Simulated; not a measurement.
# C2H11AlO2Si: a spread of methods and bases, part 2 of 2

Gaussian basis; the settings change from run to run. The steps go on from the part before.

### Step 9. HF/x2c-TZVPPall

Options: atoms shaken by 0.03 Å, a grid of angular degree 47.

File in.yaml:

```yaml
crystal:
  periodic: [false, false, false]
  atoms:
    - {symbol: C, position_ang: [-0.412086, -2.140238, 0.955184]}
    - {symbol: Al, position_ang: [0.324772, -0.535927, 0.072612]}
    - {symbol: C, position_ang: [1.773166, -0.763570, -1.262173]}
    - {symbol: O, position_ang: [0.431125, 0.898841, 1.086649]}
    - {symbol: O, position_ang: [-1.172043, 0.547811, -0.611892]}
    - {symbol: Si, position_ang: [-1.017778, 2.089405, 0.202598]}
    - {symbol: H, position_ang: [-0.873481, -2.802960, 0.212197]}
    - {symbol: H, position_ang: [0.342729, -2.653729, 1.450194]}
    - {symbol: H, position_ang: [-1.320616, -1.899265, 1.648556]}
    - {symbol: H, position_ang: [2.010560, 0.260196, -1.727060]}
    - {symbol: H, position_ang: [1.445503, -1.453515, -2.016629]}
    - {symbol: H, position_ang: [2.661927, -1.152648, -0.826793]}
    - {symbol: H, position_ang: [1.212891, 1.375206, 1.263831]}
    - {symbol: H, position_ang: [-1.786084, 0.469396, -1.296478]}
    - {symbol: H, position_ang: [-2.109461, 2.589657, -0.644787]}
    - {symbol: H, position_ang: [-1.616577, 2.194576, 1.579645]}
    - {symbol: H, position_ang: [0.043402, 3.041612, -0.043223]}
basis:
  gaussian: {orbitals: x2c-TZVPPall, final_grid: {core_spheres: 20, valence_spheres: 16, degree: 47}}
hamiltonian: {xc: {name: HF}}
```

Command:

```sh
$ dft run in.yaml --threads 4 --pin off --events-out ev --progress --plain --max-ram 11315MiB
```

The program printed:

```text
Functional definition: HF
  name "HF"
  cite "Fock, Z. Phys. 61, 126 (1930) doi:10.1007/BF01340294"
  parent pbe
  exchange = exact_x
  correlation = 0
2162 factors; their error is unknown
mean field evaluation 1: about -20786.2359 eV, gradient 5.5e1 eV
mean field evaluation 2: about -20791.0845 eV, gradient 3.0e1 eV
mean field evaluation 4: about -20792.6793 eV, gradient 1.5e0 eV
mean field evaluation 8: about -20792.6858 eV, gradient 5.9e-2 eV
mean field -20792.92735745 eV, -764.1259864338 hartree, gradient 2.6e-5 eV, S^2 0.000000; 0 other end points of the search recorded, 0 dependent functions left out
reference -20792.92735745 eV, -764.1259864338 hartree; 33, 33 occupied and 329, 329 virtual orbitals, 2162 factors
Total energy: -20792.92735745 eV, -764.1259864338 hartree
Relativity: scalar
```

Wall time 4.5 s (4 threads of Arm Neoverse V1, shared host); peak memory 1 GiB.

### Step 10. B2PLYP/aug-cc-pVDZ

File in.yaml:

```yaml
crystal:
  periodic: [false, false, false]
  atoms:
    - {symbol: C, position_ang: [-0.470544, -2.125687, 0.936959]}
    - {symbol: Al, position_ang: [0.304641, -0.575725, 0.038685]}
    - {symbol: C, position_ang: [1.750685, -0.740260, -1.268418]}
    - {symbol: O, position_ang: [0.422766, 0.915369, 1.067363]}
    - {symbol: O, position_ang: [-1.084441, 0.529695, -0.619771]}
    - {symbol: Si, position_ang: [-1.007733, 2.066216, 0.239025]}
    - {symbol: H, position_ang: [-0.902626, -2.837933, 0.225570]}
    - {symbol: H, position_ang: [0.282535, -2.678579, 1.508165]}
    - {symbol: H, position_ang: [-1.261980, -1.840998, 1.636794]}
    - {symbol: H, position_ang: [2.001455, 0.214436, -1.741477]}
    - {symbol: H, position_ang: [1.495003, -1.441785, -2.069795]}
    - {symbol: H, position_ang: [2.667945, -1.123882, -0.808331]}
    - {symbol: H, position_ang: [1.233375, 1.379081, 1.274266]}
    - {symbol: H, position_ang: [-1.780517, 0.440321, -1.271541]}
    - {symbol: H, position_ang: [-2.112706, 2.632604, -0.629460]}
    - {symbol: H, position_ang: [-1.631521, 2.144610, 1.579937]}
    - {symbol: H, position_ang: [0.074764, 3.042316, -0.057970]}
basis:
  gaussian: {orbitals: aug-cc-pVDZ}
hamiltonian: {xc: {name: B2PLYP}}
output: {forces: true}
```

Same command.

The program printed:

```text
Functional definition: B2PLYP
  name "B2PLYP"
  cite "Grimme, J. Chem. Phys. 124, 034108 (2006) doi:10.1063/1.2148954"
  cite "Becke, Phys. Rev. A 38, 3098 (1988) doi:10.1103/PhysRevA.38.3098"
  cite "Lee, Yang & Parr, Phys. Rev. B 37, 785 (1988) doi:10.1103/PhysRevB.37.785"
  parameter a = 0.53
  parameter c = 0.27
  exchange = (1 - a)*b88_x + a*exact_x
  correlation = (1 - c)*lyp_c + c*(mp2_os + mp2_ss)
2384 factors; integrals over basis functions are off by at most 7.4e-4 eV
mean field evaluation 1: about -20791.8645 eV, gradient 8.1e1 eV
mean field evaluation 2: about -20791.9707 eV, gradient 8.2e1 eV
mean field evaluation 4: about -20805.1669 eV, gradient 9.6e0 eV
mean field evaluation 8: about -20805.3516 eV, gradient 3.8e-1 eV
mean field evaluation 16: about -20805.3520 eV, gradient 6.9e-5 eV
mean field -20805.35198338 eV, -764.5825830152 hartree, gradient 3.2e-6 eV, S^2 0.000000; 0 other end points of the search recorded, 0 dependent functions left out
14 core orbitals not correlated: weight in the atoms' cores, before any rotation towards them, 1.000 or more for the frozen orbitals, at most 0.000 for the correlated occupied ones
reference -20805.35226974 eV, -764.5825935386 hartree; 19, 19 occupied and 212, 212 virtual orbitals, 2384 factors
second order -30.21022015 eV of doubles, -0.00000000 eV of singles
the calculation of the forces begins
Total energy: -20813.50902918 eV, -764.8823489192 hartree
Atom 0 at    -0.470544    -2.125687     0.936959 Å, force    -0.012397     0.048869     0.006661 eV/Å
Atom 1 at     0.304641    -0.575725     0.038685 Å, force     0.230108    -0.570289    -0.138766 eV/Å
Atom 2 at     1.750685    -0.740260    -1.268418 Å, force    -0.026002     0.034801     0.006642 eV/Å
Atom 3 at     0.422766     0.915369     1.067363 Å, force     0.156776     0.091333     0.444882 eV/Å
Atom 4 at    -1.084441     0.529695    -0.619771 Å, force    -0.179683    -0.570118    -0.454752 eV/Å
Atom 5 at    -1.007733     2.066216     0.239025 Å, force    -0.291121     1.128373     0.295048 eV/Å
Atom 6 at    -0.902626    -2.837933     0.225570 Å, force    -0.093120    -0.158036    -0.148431 eV/Å
Atom 7 at     0.282535    -2.678579     1.508165 Å, force     0.157721    -0.130166     0.127899 eV/Å
Atom 8 at    -1.261980    -1.840998     1.636794 Å, force    -0.166578     0.050722     0.148497 eV/Å
Atom 9 at     2.001455     0.214436    -1.741477 Å, force     0.058458     0.195431    -0.100580 eV/Å
Atom 10 at     1.495003    -1.441785    -2.069795 Å, force    -0.044966    -0.152443    -0.178032 eV/Å
Atom 11 at     2.667945    -1.123882    -0.808331 Å, force     0.207210    -0.085298     0.089662 eV/Å
Atom 12 at     1.233375     1.379081     1.274266 Å, force     0.183122     0.083923     0.044914 eV/Å
Atom 13 at    -1.780517     0.440321    -1.271541 Å, force    -0.125121    -0.030176    -0.124268 eV/Å
Atom 14 at    -2.112706     2.632604    -0.629460 Å, force    -0.101878     0.044984    -0.077820 eV/Å
Atom 15 at    -1.631521     2.144610     1.579937 Å, force    -0.031251    -0.017315     0.082063 eV/Å
Atom 16 at     0.074764     3.042316    -0.057970 Å, force     0.078719     0.035407    -0.023618 eV/Å
Dipole moment:     0.039910     0.015388    -0.141525 e Å
```

Wall time 38 s (4 threads of Arm Neoverse V1, shared host); peak memory 1.1 GiB.

Largest force 1.202 eV/Å, dipole 0.71 D.

### Step 11. The runs in one table

```csv
level,charge,multiplicity,geometry,functions,energy (eV),time
BLYP/def2-TZVPP,0,1,relaxed,362,-20826.601,5.5 s
revPBE/cc-pVDZ,0,3,relaxed,147,-20814.795,23 s
CCSDT/STO-3G,0,1,shaken,49,-20514.048,6.5 s
r2SCAN0/ANO-RCC-VTZP,0,1,scaled,342,-20854.791,25 s
revPBE0/cc-pVDZ,0,1,relaxed,147,-20820.377,2.1 s
CAM-B3LYP/def2-mTZVPP,0,1,relaxed,190,-20826.379,3.6 s
B97M-V/def2-TZVPD,0,1,"shaken, point charge",339,-20821.850,2.2 min
HF/x2c-TZVPPall,0,1,shaken,362,-20792.927,4.5 s
B2PLYP/aug-cc-pVDZ,0,1,relaxed,245,-20813.509,38 s
```

### Step 12. Summary of results

This closing draws on all 2 parts.

| quantity | value |
| --- | --- |
| runs | 9 |
| quickest | revPBE0/cc-pVDZ, 2.1 s |
| slowest | B97M-V/def2-TZVPD, 2.2 min |
| spread of total energies, same state and geometry | 13.1 eV |

**Reading.** B97M-V/def2-TZVPD took 64 times as long as revPBE0/cc-pVDZ. The jobs differ in tasks and options as well as level. Total energies at one charge and spin differ by 13 eV between levels, so only differences within one level mean anything. At the PBE0-D4/def2-TZVP geometry and in the same state, the sound runs without point charges leave forces up to 1.20 eV/Å (B2PLYP/aug-cc-pVDZ).
